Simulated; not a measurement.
CsSO3:

```
Cs S O
1.0
     3.14772    1.81734    3.48904
    -3.14772    1.81734    3.48904
     0.00000   -3.63467    3.48904
Cs S O
1 1 3
Direct
  0.99637 0.99637 0.99637
  0.44234 0.44234 0.44234
  0.53633 0.13943 0.53633
  0.13943 0.53633 0.53633
  0.53633 0.53633 0.13943
```

The cell comes from a database or a generator and needn't be the stable form of this composition.

| Quantity | Value |
| --- | --- |
| Program | unnamed code |
| Task | single point |
| Functional | PBE |
| Potentials or basis | built-in PAW |
| Cutoff | 420 eV (not typed: the program's choice for these potentials) |
| k mesh | 6 × 6 × 6 |
| Occupations | fermi-dirac, width 0.05 eV |
| Spin | no spin polarisation |

On this cell: pressure 0.0 GPa; largest force 0.301 eV/Å; band gap on the k mesh none (metal or under the smearing width).

The same run follows on a disturbed copy (atoms moved at random, drawn with an rms of 0.05 Å):

```
Cs S O
1.0
     3.14772    1.81734    3.48904
    -3.14772    1.81734    3.48904
     0.00000   -3.63467    3.48904
Cs S O
1 1 3
Direct
  0.99005 0.99930 0.99940
  0.43987 0.42770 0.43769
  0.53222 0.14783 0.53716
  0.14170 0.54221 0.53728
  0.53530 0.53386 0.14566
```

**Question.** What changes?

**Answer.** The energy (extrapolated to zero smearing) moves by +78.8 meV/atom; pressure 4.6 GPa; largest force 6.423 eV/Å; band gap on the k mesh none (metal or under the smearing width).

Forces in eV/Å, atoms in the order of the input:
```
Cs   0.095  0.007 -0.219
S   -5.017  1.275  3.802
O    4.600 -2.738 -1.967
O    0.129 -0.191 -0.611
O    0.194  1.647 -1.004
```

Stress tensor (GPa, compression positive):
```
 6.99 -3.84 -2.02
-3.84  5.94  0.45
-2.02  0.45  0.96
```

Caveats: an odd number of electrons without spin polarisation forces a metal; a magnetic or distorted state may lie lower.

Timing: of two timed runs behind this (PBE single point; inputs of 5 atoms), the shorter needed 5.7 s of wall time and the longer 26 s, on 2 threads of Arm Neoverse V1. Launch command: `dft run input.yaml --threads 2 --pin off --max-ram 5120MiB --backend cpu --events-out ev --progress --plain --runs-dir out`. The hosts were shared, so the times are rough. The program was a development build.
